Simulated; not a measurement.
# SnO2: a Sn vacancy, part 2 of 3

Aim: put a Sn vacancy into a supercell of SnO2 (I4/m host), relax it, and see where its spin, its levels and any extra charge sit.

DFT PBE, scalar-relativistic, plane waves, PAW.

### 4 The neutral defect

input.yaml

```yaml
crystal:
  lattice:
    - [-5.37331, 5.37331, 1.616233]
    - [-5.37331, -5.37331, 1.616233]
    - [0.0, 0.0, 9.697398]
  atoms:
    - { symbol: Sn, position: [0.1866286077, 0.489361052, 0.3862237881] }
    - { symbol: Sn, position: [0.1863907371, 0.4903101374, 0.7243325577] }
    - { symbol: Sn, position: [0.4723305089, 0.8138049104, 0.1184993708] }
    - { symbol: Sn, position: [0.4865141513, 0.8175480752, 0.4494318528] }
    - { symbol: Sn, position: [0.4808873585, 0.814541445, 0.7842776602] }
    - { symbol: Sn, position: [0.5140445256, 0.1872400384, 0.221453862] }
    - { symbol: Sn, position: [0.5177749163, 0.1838600796, 0.5501606608] }
    - { symbol: Sn, position: [0.5149210811, 0.186570238, 0.8781535937] }
    - { symbol: Sn, position: [0.8198181608, 0.517832642, 0.2756491218] }
    - { symbol: Sn, position: [0.8194994967, 0.5193910572, 0.6103410482] }
    - { symbol: Sn, position: [0.8164533514, 0.5183306691, 0.9457932823] }
    - { symbol: O, position: [0.700311743, 0.3823233776, 0.1539067032] }
    - { symbol: O, position: [0.7026652715, 0.3835174342, 0.4860686095] }
    - { symbol: O, position: [0.7027664034, 0.3832847423, 0.8178779565] }
    - { symbol: O, position: [0.3852487673, 0.2760491224, 0.0558999479], spin: 0.52 }
    - { symbol: O, position: [0.3786314023, 0.2961150222, 0.390917473] }
    - { symbol: O, position: [0.3790078238, 0.2971176975, 0.7186877485] }
    - { symbol: O, position: [0.6233321935, 0.7074891363, 0.2766378219], spin: 0.07 }
    - { symbol: O, position: [0.6245358323, 0.7068579706, 0.6113309751] }
    - { symbol: O, position: [0.6215431343, 0.7081835918, 0.9467188763] }
    - { symbol: O, position: [0.3067093887, 0.6088352514, 0.1879996514], spin: 0.26 }
    - { symbol: O, position: [0.3016984552, 0.620072644, 0.5139469127] }
    - { symbol: O, position: [0.3105982642, 0.610406628, 0.8407060704], spin: 0.3 }
    - { symbol: O, position: [0.040835357, 0.3520685003, 0.2803429487], spin: 0.64 }
    - { symbol: O, position: [0.0548117695, 0.3708915202, 0.5967016637], spin: 0.06 }
    - { symbol: O, position: [0.0382186449, 0.3529331679, 0.9231394041], spin: 0.64 }
    - { symbol: O, position: [0.3660480342, 0.9497769687, 0.2829946955] }
    - { symbol: O, position: [0.3665923497, 0.9492338152, 0.6132977179] }
    - { symbol: O, position: [0.3636215028, 0.9480578683, 0.946508587] }
    - { symbol: O, position: [0.9453737582, 0.6352480084, 0.0693572302], spin: 0.49 }
    - { symbol: O, position: [0.9481780988, 0.6392335647, 0.4013801584] }
    - { symbol: O, position: [0.9477452943, 0.6395263168, 0.7371257694] }
    - { symbol: O, position: [0.6303794044, 0.0547156185, 0.0520227012], spin: 0.33 }
    - { symbol: O, position: [0.6380098426, 0.0542361522, 0.3849489493] }
    - { symbol: O, position: [0.6356993345, 0.0522963617, 0.7190740585] }
magnetization:
  spin_polarized: true
basis:
  ecutwfc: 420
  fft_grid_basis: typed
kpoints:
  mp_grid: { grid: [2, 2, 1] }
hamiltonian:
  xc: pbe
  pseudopotentials: { kind: paw }
scf:
  occupations: { method: gaussian, width: 0.05 }
output:
  forces: true
  stress: false
  eigenvalues: true
  bader: true
  write_density: true
  volumetric_format: npy
  populations: true
```

Command:

```console
$ dft run input.yaml --threads 4 --pin off --max-ram 10240MiB --backend cpu --events-out ev --progress --plain --runs-dir out
```

Output:

```text
Warning: RAYON_NUM_THREADS=4 ignored (pool sized by the plan → 4); use --threads N
Engine: dft, aarch64-unknown-linux-gnu
Pseudopotentials: kind: paw
Pseudopotential: Sn, paw, valence charge 14, recommended cutoff 420 eV (normal), Sn.paw
Pseudopotential: O, paw, valence charge 6, recommended cutoff 420 eV (normal), O.paw
Functional definition: PBE
  parameter kappa = 0.804
  parameter beta = 0.06672455060314922
  exchange = pbe_x(kappa = kappa, mu = beta*pi^2/3)
  correlation = pbe_c(beta = beta)
Crystal: 35 atoms, lattice volume = 559.975 Å³
Basis set: ecut = 420 eV, 10947 PW (Γ), exchange–correlation on 108×108×144 points (8 copies of the dense FFT grid, shifted against one another)
Bands: 186, of which v1, the nominal top of the filled ones, is band 149 counted from 1 (148 counted from 0)
Symmetry: 1 space group operations
Space group: P1 (ITA 1), of the structure as read, at distance tolerance 8.2e-5 Å
Magnetic group: BNS 1.1 (UNI 1), of the structure as read, at distance tolerance 8.2e-5 Å
k-points: 4
Non-local potential: Sn, projectors of the file, l = 0: 2, l = 1: 2, l = 2: 2, l = 3: 2
Non-local potential: O, projectors of the file, l = 0: 2, l = 1: 2, l = 2: 1
PAW form: soft (Blöchl's): semilocal exchange-correlation on the pseudo side does not see the compensation charge
PAW one-centre angular grid: Sn, 590 points (default); XC on 64 Gauss nodes
PAW one-centre angular grid: O, 110 points (default); XC on 64 Gauss nodes
Initial density: superposition of atomic densities (chi_scale 0.1, normalization cell, long waves kept (reshape's long-wave potential 0.47 eV rms))
Starting moments: Σ|m| = 3.31 μB on 9 of 35 sites
Initial wavefunctions: pseudopotential atomic-orbital guess
Functional: x = pbe(κ = 0.804, μ = 0.2195149727645171), c = pbe(β = 0.06672455060314922)
SCF iter   1: F=—  HF=-79876.626531 eV  |F-HF|=—  |Δ(HF+E_count)|=         —  Δρ=4.74e-2 (↑3.67e-2 ↓4.74e-2)  dr2=3.56e1  dr2_m=1.12e0  M=3.717 μB ∫|m|=4.053 μB  β_m=0.30  ethr=3.10e-3  ⟨swp⟩=5.0  Hψ=5515  notcnv=0  defer=118
preconditioner: auto → none  [metal: Δε(μ)=0.041 eV  Ē_g=19.110 eV  σ=0.050 eV  W_gap=0.44  n_scr=140 (ndim 8)  ℏωp=27.1 eV  f_vac=0.192  D(μ)=20.30/eV (n_scr^D=148)  sad-step TF]
SCF iter   2: F=—  HF=-79872.630201 eV  |F-HF|=—  |Δ(HF+E_count)|=    4.00e0  Δρ=3.25e-2 (↑2.52e-2 ↓3.25e-2)  dr2=1.47e1  dr2_m=7.91e-1  M=4.000 μB ∫|m|=4.250 μB  β_m=0.30  ethr=3.10e-3  ⟨swp⟩=2.5  Hψ=2237  notcnv=0  defer=236
SCF iter   3: F=—  HF=-79872.878058 eV  |F-HF|=—  |Δ(HF+E_count)|=   2.48e-1  Δρ=4.48e-2 (↑2.38e-2 ↓4.48e-2)  dr2=3.51e1  dr2_m=1.08e0  M=2.483 μB ∫|m|=2.988 μB  β_m=0.30  ethr=3.10e-3  ⟨swp⟩=3.0  Hψ=2567  notcnv=0  defer=236
SCF iter   4: F=—  HF=-79870.862698 eV  |F-HF|=—  |Δ(HF+E_count)|=    2.02e0  Δρ=3.16e-2 (↑1.31e-2 ↓3.16e-2)  dr2=1.38e1  dr2_m=9.77e-1  M=4.000 μB ∫|m|=4.271 μB  β_m=0.30  ethr=3.10e-3  ⟨swp⟩=3.1  Hψ=2731  notcnv=0  defer=236
SCF iter   5: F=—  HF=-79871.209911 eV  |F-HF|=—  |Δ(HF+E_count)|=   3.47e-1  Δρ=4.04e-2 (↑9.74e-3 ↓4.04e-2)  dr2=2.09e1  dr2_m=1.58e0  M=3.686 μB ∫|m|=4.030 μB  β_m=0.30  ethr=3.10e-3  ⟨swp⟩=2.5  Hψ=2439  notcnv=0  defer=236
SCF iter   6: F=—  HF=-79870.306612 eV  |F-HF|=—  |Δ(HF+E_count)|=   9.03e-1  Δρ=3.24e-2 (↑1.37e-2 ↓3.24e-2)  dr2=1.63e1  dr2_m=6.95e-1  M=2.976 μB ∫|m|=3.323 μB  β_m=0.30  ethr=3.10e-3  ⟨swp⟩=2.6  Hψ=1694  notcnv=0  defer=236
SCF iter   7: F=—  HF=-79870.104961 eV  |F-HF|=—  |Δ(HF+E_count)|=   2.02e-1  Δρ=2.43e-2 (↑6.82e-3 ↓2.43e-2)  dr2=6.35e0  dr2_m=6.18e-1  M=4.000 μB ∫|m|=4.240 μB  β_m=0.30  ethr=3.10e-3  ⟨swp⟩=2.1  Hψ=1732  notcnv=0  defer=236
SCF iter   8: F=—  HF=-79869.893587 eV  |F-HF|=—  |Δ(HF+E_count)|=   2.11e-1  Δρ=2.38e-2 (↑4.12e-3 ↓2.38e-2)  dr2=5.29e0  dr2_m=6.92e-1  M=3.999 μB ∫|m|=4.280 μB  β_m=0.30  ethr=2.13e-3  ⟨swp⟩=2.2  Hψ=1523  notcnv=0  defer=236
SCF iter   9: F=—  HF=-79869.744269 eV  |F-HF|=—  |Δ(HF+E_count)|=   1.49e-1  Δρ=1.32e-2 (↑3.66e-3 ↓1.32e-2)  dr2=1.48e0  dr2_m=2.14e-1  M=4.000 μB ∫|m|=4.263 μB  β_m=0.30  ethr=1.77e-3  ⟨swp⟩=2.0  Hψ=1474  notcnv=0  defer=236
SCF iter  10: F=—  HF=-79869.762107 eV  |F-HF|=—  |Δ(HF+E_count)|=   1.78e-2  Δρ=1.10e-2 (↑3.06e-3 ↓1.10e-2)  dr2=1.25e0  dr2_m=1.36e-1  M=4.000 μB ∫|m|=4.270 μB  β_m=0.30  ethr=4.97e-4  ⟨swp⟩=2.1  Hψ=1656  notcnv=0  defer=239
[... 6 lines left out ...]
spin-set hold released at iteration 15 (site moments' squared step at or under half its running peak, from the soft ceiling on): the magnetisation degrees of freedom join the quasi-Newton model from the next iteration; the mixer history was flushed
[... 17 lines left out ...]
SCF iter  33: F=—  HF=-79869.717864 eV  |F-HF|=—  |Δ(HF+E_count)|=   1.39e-7  Δρ=4.14e-5 (↑8.68e-6 ↓4.14e-5)  dr2=1.15e-5  dr2_m=2.67e-6  M=4.000 μB ∫|m|=4.321 μB  β_m=0.20  ethr=2.73e-9  ⟨swp⟩=1.9  Hψ=1267  notcnv=0  defer=240
SCF iter  34: F=—  HF=-79869.717864 eV  |F-HF|=—  |Δ(HF+E_count)|=   2.68e-9  Δρ=2.76e-5 (↑5.16e-6 ↓2.76e-5)  dr2=4.78e-6  dr2_m=1.09e-6  M=4.000 μB ∫|m|=4.321 μB  β_m=0.23  ethr=2.73e-9  ⟨swp⟩=1.1  Hψ=1248  notcnv=0  defer=240
SCF iter  35: F=—  HF=-79869.717864 eV  |F-HF|=—  |Δ(HF+E_count)|=   4.37e-9  Δρ=1.43e-5 (↑3.20e-6 ↓1.43e-5)  dr2=1.28e-6  dr2_m=2.82e-7  M=4.000 μB ∫|m|=4.321 μB  β_m=0.24  ethr=1.60e-9  ⟨swp⟩=1.0  Hψ=1247  notcnv=0  defer=240
SCF iter  36: F=—  HF=-79869.717864 eV  |F-HF|=—  |Δ(HF+E_count)|=   1.23e-8  Δρ=8.50e-6 (↑2.34e-6 ↓8.50e-6)  dr2=4.20e-7  dr2_m=9.75e-8  M=4.000 μB ∫|m|=4.321 μB  β_m=0.23  ethr=4.31e-10  ⟨swp⟩=1.0  Hψ=1247  notcnv=0  defer=240
SCF iter  37: F=—  HF=-79869.717864 eV  |F-HF|=—  |Δ(HF+E_count)|=   3.49e-9  Δρ=4.10e-6 (↑1.64e-6 ↓4.10e-6)  dr2=1.00e-7  dr2_m=2.46e-8  M=4.000 μB ∫|m|=4.321 μB  β_m=0.23  ethr=1.41e-10  ⟨swp⟩=1.5  Hψ=1299  notcnv=0  defer=240
SCF iter  38: F=—  HF=-79869.717864 eV  |F-HF|=—  |Δ(HF+E_count)|=   6.37e-9  Δρ=3.56e-6 (↑1.05e-6 ↓3.56e-6)  dr2=8.13e-8  dr2_m=1.85e-8  M=4.000 μB ∫|m|=4.321 μB  β_m=0.24  ethr=3.36e-11  ⟨swp⟩=16.1  Hψ=7052  notcnv=0
SCF iter  39: F=—  HF=-79869.717864 eV  |F-HF|=—  |Δ(HF+E_count)|=   6.81e-9  Δρ=4.44e-6 (↑8.29e-7 ↓4.44e-6)  dr2=1.48e-7  dr2_m=2.46e-8  M=4.000 μB ∫|m|=4.321 μB  β_m=0.20  ethr=2.73e-11  ⟨swp⟩=3.0  Hψ=3048  notcnv=0
SCF iter  40: F=—  HF=-79869.717864 eV  |F-HF|=—  |Δ(HF+E_count)|=   1.83e-9  Δρ=7.09e-6 (↑6.71e-7 ↓7.09e-6)  dr2=4.38e-7  dr2_m=6.52e-8  M=4.000 μB ∫|m|=4.321 μB  β_m=0.14  ethr=2.73e-11  ⟨swp⟩=2.0  Hψ=1480  notcnv=0  recentre
SCF iter  41: F=—  HF=-79869.717864 eV  |F-HF|=—  |Δ(HF+E_count)|=   3.81e-9  Δρ=3.54e-6 (↑6.09e-7 ↓3.54e-6)  dr2=8.76e-8  dr2_m=1.60e-8  M=4.000 μB ∫|m|=4.321 μB  β_m=0.13  ethr=2.73e-11  ⟨swp⟩=2.0  Hψ=3238  notcnv=0
SCF iter  42: F=-79869.717864 eV  HF=-79869.717864 eV  |F-HF|=2.24e-9  |Δ(HF+E_count)|=  4.95e-10  Δρ=1.09e-6 (↑3.52e-7 ↓1.09e-6)  dr2=4.36e-9  dr2_m=2.34e-9  M=4.000 μB ∫|m|=4.321 μB  ethr=2.73e-11  ⟨swp⟩=2.5  Hψ=2782  notcnv=0
SCF 1 converged in 42 iterations: F = -79869.717864 eV  dr2 = 4.36e-9
SCF converged after 42 iterations
Magnetization: 4.0000 μB (151.0000 up, 147.0000 down)
Absolute magnetization: 4.3195 μB (∫|ρ↑−ρ↓|, with the PAW one-centre terms)
Spin contamination: 0.0189 ħ² per cell (⟨S²⟩ above its minimum at these occupations)
Per-site moments (μB) at R_I (Å): [(-0.0021187210703922234, 0.8263784957875174), (-0.0023472961336075946, 0.8295649545672804), (-0.0006417741652201606, 0.8266074250115795), (-0.00032125530086637223, 0.8478151269571917), (-0.00034717472460799005, 0.8336334925186031), (-0.0014902299407917143, 0.8456213586930582), (-0.000225560143194758, 0.8529745151375656), (-0.0011718964979912472, 0.8438266698818658), (-0.0045318568186899924, 0.8545230482990315), (-0.0004833051079794306, 0.8478171804096717), (-0.004390472592856929, 0.8528975250124609), (0.0018451327346721412, 0.845636222716728), (0.027149399955989226, 0.8529745151375656), (0.02570719201895909, 0.8527365730191376), (0.5208758884791884, 0.8438266698818658), (0.01933756706649301, 0.8540933317652438), (0.022203988903452754, 0.8546035474691598), (0.06567509284772217, 0.8560151117257141), (0.04026902254733638, 0.8478171804096717), (0.046038664503695086, 0.8528975250124609), (0.26358821129289395, 0.8263784957875174), (0.010959490879130103, 0.8478151269571917), (0.3040187378937637, 0.8295649545672804), (0.6424102992442062, 0.8677842690585329), (0.0611250617647927, 0.8722113440834222), (0.6351463537888117, 0.868810437866317), (0.01056585686386771, 0.8644460158590414), (0.01588419712106697, 0.8670104106192696), (0.02162783543201893, 0.8622090408220817), (0.4894318518638254, 0.8545230482990315), (0.02958485009908043, 0.8677391785013611), (0.034123016398785996, 0.869489330060768), (0.32845596667985083, 0.8777537123625133), (0.013546246825128666, 0.862956183584809), (0.02087489794558434, 0.8584583140032858)]
Free energy (F): -79869.717864 eV
Harris-Foulkes:  -79869.717864 eV  (|F-HF|=2.24e-9)
Internal energy: -79869.704832 eV  (E = F + TS)
E sigma→0 (E₀):  -79869.711348 eV
Entropy (-TS):   -0.013032 eV (-0.372 meV/atom)
Fermi energy:    4.443650 eV
--- Per-component energies (eV) ---
  E_band       = -1999.425116
  E_kinetic    = 6256.012906
  E_local      = -30523.687316  (includes V_loc(G=0)·N_el)
  E_nonlocal   = 833.317478
  E_hartree    = 14824.863010
  E_xc         = -5934.826778
  E_vxc        = -3268.427142  (∫ρ·V_xc dr)
  E_paw        = -49410.230544  (= ΣΔE_a)
  E_vpaw       = -4946.424460  (= ΣTr[D̂ρ^β])
  E_aug_tail   = 0.057778  (compensation charges beyond the density's cutoff)
  E_ewald      = -15915.211366
  E_smearing   = -0.013032  (= −TS)
  E_closure    = 0.000000  (closes the sum)
  Σ components = -79869.717864   (vs F -79869.717864, Δ=0.00e0)
--- Forces (eV/Å), atoms counted from 1 ---
  atom   1  Sn     0.00367307     0.00492957     0.00743610
  atom   2  Sn     0.02764308    -0.02096692    -0.02158384
  atom   3  Sn    -0.01021942    -0.01908925     0.01024911
  atom   4  Sn     0.02358410    -0.01560276    -0.02059330
  atom   5  Sn    -0.02578548    -0.03569667     0.01381706
  atom   6  Sn     0.00828602     0.00869783    -0.00820589
  atom   7  Sn    -0.01214103     0.01389477    -0.01186775
  atom   8  Sn     0.00556736    -0.01401379     0.02399813
  atom   9  Sn     0.01328994    -0.01481092     0.01461465
  atom  10  Sn    -0.00401708     0.01878268     0.00187498
  atom  11  Sn     0.03607374    -0.01045884    -0.02975878
  atom  12  O     -0.01877098    -0.00860165    -0.00393615
  atom  13  O     -0.01018824     0.00204063     0.00442894
  atom  14  O     -0.00399751     0.00367452     0.00880206
  atom  15  O     -0.01576008    -0.00777602     0.00521622
  atom  16  O     -0.00599324    -0.00668062     0.00398711
  atom  17  O      0.00480742    -0.00576938    -0.00811335
  atom  18  O     -0.00400521     0.01243545     0.00279025
  atom  19  O      0.00110522    -0.01942998    -0.00038341
  atom  20  O     -0.01225479     0.02043422     0.00356302
  atom  21  O      0.00711862     0.00721650     0.00081971
  atom  22  O     -0.03547895    -0.00163387     0.00566364
  atom  23  O     -0.00388663     0.02536075    -0.01063045
  atom  24  O     -0.00003762    -0.00933551    -0.01177417
  atom  25  O      0.02233954    -0.00125206     0.00260762
  atom  26  O     -0.02516132    -0.01991049     0.02276845
  atom  27  O      0.03164412     0.01611873    -0.02685157
  atom  28  O      0.00813973     0.02005314     0.01876480
  atom  29  O      0.01623982     0.00869500     0.01194421
  atom  30  O     -0.02110622     0.01102249    -0.00468171
  atom  31  O      0.00869217     0.00857729     0.00440356
  atom  32  O     -0.00541870     0.02133793    -0.00335181
  atom  33  O      0.01098647     0.00835162     0.00246778
  atom  34  O     -0.02181563    -0.00689594     0.02000768
  atom  35  O      0.00685234     0.00629545    -0.02847737
  max |Σ_I F_I| component: 1.55e-5 eV/Å
--- Band table (eV; the first three rows and the last of 8) ---
[... 4 lines left out ...]
--- Löwdin populations: 35 sites ---
  site symbol       q [e]    m [muB]
     0     Sn     12.2777    -0.0227
     1     Sn     12.2783    -0.0240
     2     Sn     12.2775    -0.0157
     3     Sn     12.2868    -0.0043
     4     Sn     12.2806    -0.0122
     5     Sn     12.2656    -0.0224
     6     Sn     12.2852    -0.0037
     7     Sn     12.2682    -0.0231
     8     Sn     12.2769    -0.0288
     9     Sn     12.2885    -0.0064
    10     Sn     12.2743    -0.0281
    11      O      6.7968     0.0029
    12      O      6.7938     0.0295
    13      O      6.7922     0.0281
    14      O      6.5581     0.5991
    15      O      6.7924     0.0218
    16      O      6.7914     0.0248
    17      O      6.7783     0.0726
    18      O      6.7836     0.0453
    19      O      6.7791     0.0510
    20      O      6.6845     0.3110
    21      O      6.8023     0.0124
    22      O      6.6652     0.3595
    23      O      6.4917     0.7467
    24      O      6.7580     0.0673
    25      O      6.4981     0.7368
    26      O      6.7719     0.0124
    27      O      6.7747     0.0181
    28      O      6.7604     0.0244
    29      O      6.5752     0.5638
    30      O      6.7665     0.0342
    31      O      6.7645     0.0401
    32      O      6.6579     0.3713
    33      O      6.7735     0.0155
    34      O      6.7699     0.0243
  spilling = 0.005236 (of n_electrons = 298.000000)
--- Bader charges: 35 sites ---
  site symbol  charge [e]  shift [e]    m [muB]
     0     Sn      2.4263     0.0135    -0.0093
     1     Sn      2.4238     0.0134    -0.0099
     2     Sn      2.4183     0.0130    -0.0054
     3     Sn      2.4218     0.0132    -0.0017
     4     Sn      2.4189     0.0131    -0.0042
     5     Sn      2.4328     0.0139    -0.0101
     6     Sn      2.4243     0.0134    -0.0012
     7     Sn      2.4295     0.0138    -0.0098
     8     Sn      2.4188     0.0132    -0.0141
     9     Sn      2.4221     0.0131    -0.0025
    10     Sn      2.4208     0.0132    -0.0140
    11      O     -1.2301     0.0069     0.0006
    12      O     -1.2251     0.0063     0.0292
    13      O     -1.2233     0.0065     0.0271
    14      O     -0.8536     0.0056     0.5788
    15      O     -1.2257     0.0071     0.0203
    16      O     -1.2239     0.0071     0.0233
    17      O     -1.2021     0.0062     0.0705
    18      O     -1.2144     0.0067     0.0434
    19      O     -1.2025     0.0064     0.0491
    20      O     -1.0233     0.0070     0.3024
    21      O     -1.2348     0.0068     0.0112
    22      O     -0.9977     0.0065     0.3495
    23      O     -0.7595     0.0041     0.7289
    24      O     -1.1558     0.0059     0.0644
    25      O     -0.7662     0.0041     0.7191
    26      O     -1.1810     0.0064     0.0105
    27      O     -1.1845     0.0063     0.0166
    28      O     -1.1654     0.0065     0.0222
    29      O     -0.8629     0.0052     0.5503
    30      O     -1.1731     0.0060     0.0311
    31      O     -1.1699     0.0060     0.0365
    32      O     -1.0282     0.0046     0.3592
    33      O     -1.1804     0.0064     0.0147
    34      O     -1.1741     0.0063     0.0232
  estimated error of the sums over rays = 5.4e-4 e
```

It took 2.6 min on 4 threads of Arm Neoverse V1, shared host; peak memory 2.2 GiB.

Spin density, up less down.

Spin density, up less down in a lattice plane of the grid's cell (edges 7.77 and 7.77 Å, at 0.056 of the third edge), which holds O.

Ten even steps from '0' (-0.02 e/Å³) to '9' (1.05 e/Å³):
```
000000000000000000000000
000000000000000000000000
000000000000000000000000
000000000000000000000000
000000000000000000000000
000000000000000000000142
200000000000000000000265
510000000000000000000017
100000000000000000000001
000000000000000000000000
000000000000000000000000
000000000000000000000000
000000013410000000000000
000000016920000000000000
000000000593000000000000
000000000231000000000000
000000000000000000000000
000000000000014200000000
000000000000015452000000
000000000000000141000000
```
Columns run along the first of these edges and rows up along the second, over one cell in 24 and 20 even steps from the bottom left corner. Atoms in the plane (fractional): O at (0.39, 0.28), O at (0.95, 0.64), O at (0.63, 0.05).

> What does the spin density show?

- The supercell carries 4.0 μB.

Density of the defect cell less that of the perfect one in a lattice plane of the grid's cell (edges 7.77 and 7.77 Å, at 0.056 of the third edge), which holds O.

Ten even steps from ' ' (-13.45 e/Å³) to '@' (1.54 e/Å³):
```
%%%%%%%%%%%%%%%%%%%%%%%%%%%%%%%%%%%%%%%%%%%%%%%%
%%%%%%%%%%%%%%%%%%%%%%%%%%%%%%%%%%%%%%%%%%%%%%%%
%%%%%%%%%%%%%%%%%%@@@@%%%%%%%%%%%%%%%%%%%%%%%%%%
%%%%%%%%%%%%%%%%%%@@@@@@%%%%%%%%%%%%%%%%%%%%%%%%
%%%%%%%%%%%%%%%%%%%%@@@@@@%%%%%%%%%%%%%%%%%%%%%%
%%%%%%%%%%%%%%%%%%%%%%%%%%%%%%%%%%%%%%%%%%%%%%%%
%%%%%%%%%%%%%%%%%%%%%%%%%%%%%%%%%%%%%%%%%%@@@@%%
%%%%%%%%%%%%%%%%%%%%%%%%%%%%%%%%%%%%%%%%@@@@@@@@
%%%%%%##****%%%%%%%%%%%%%%%%%%%%%%%%%%%%%%@@@@%%
%%%%%%==  ..**%%%%%%%%%%%%%%%%%%%%%%%%%%%%%%%%%%
%%%%%%++..::**%%%%%%%%%%%%%%%%%%%%%%%%%%%%%%%%%%
%%%%%%%%####%%%%%%%%%%%%%%%%%%%%%%%%%%%%%%%%%%%%
%%%%%%%%%%%%%%%%%%##%%%%%%%%%%%%%%%%%%%%%%%%%%%%
%%%%%%%%%%%%%%%%%%%%%%%%%%%%%%%%%%%%%%%%%%%%%%%%
%%%%%%%%%%%%%%@@@@@@@@@@@@%%%%%%%%%%%%%%%%%%%%%%
%%%%%%%%%%%%%%@@@@@@@@@@@@%%%%%%%%%%%%%%%%%%%%%%
%%%%%%%%%%%%%%%%@@@@@@@@%%@@@@@@%%%%%%%%%%%%%%%%
%%%%%%%%%%%%%%%%%%%%%%%%%%@@@@@@%%%%%%%%%%%%%%%%
%%%%%%%%%%%%%%%%%%%%%%%%%%@@@@@@%%%%%%%%%%%%%%%%
%%%%%%%%%%%%%%%%%%%%%%%%%%@@@@%%%%%%%%%%%%%%%%%%
```
Columns run along the first of these edges and rows up along the second, over one cell in 24 and 20 even steps from the bottom left corner. Atoms in the plane (fractional): O at (0.39, 0.28), O at (0.95, 0.64), O at (0.63, 0.05).

(Part 2 of 3 ends here.)
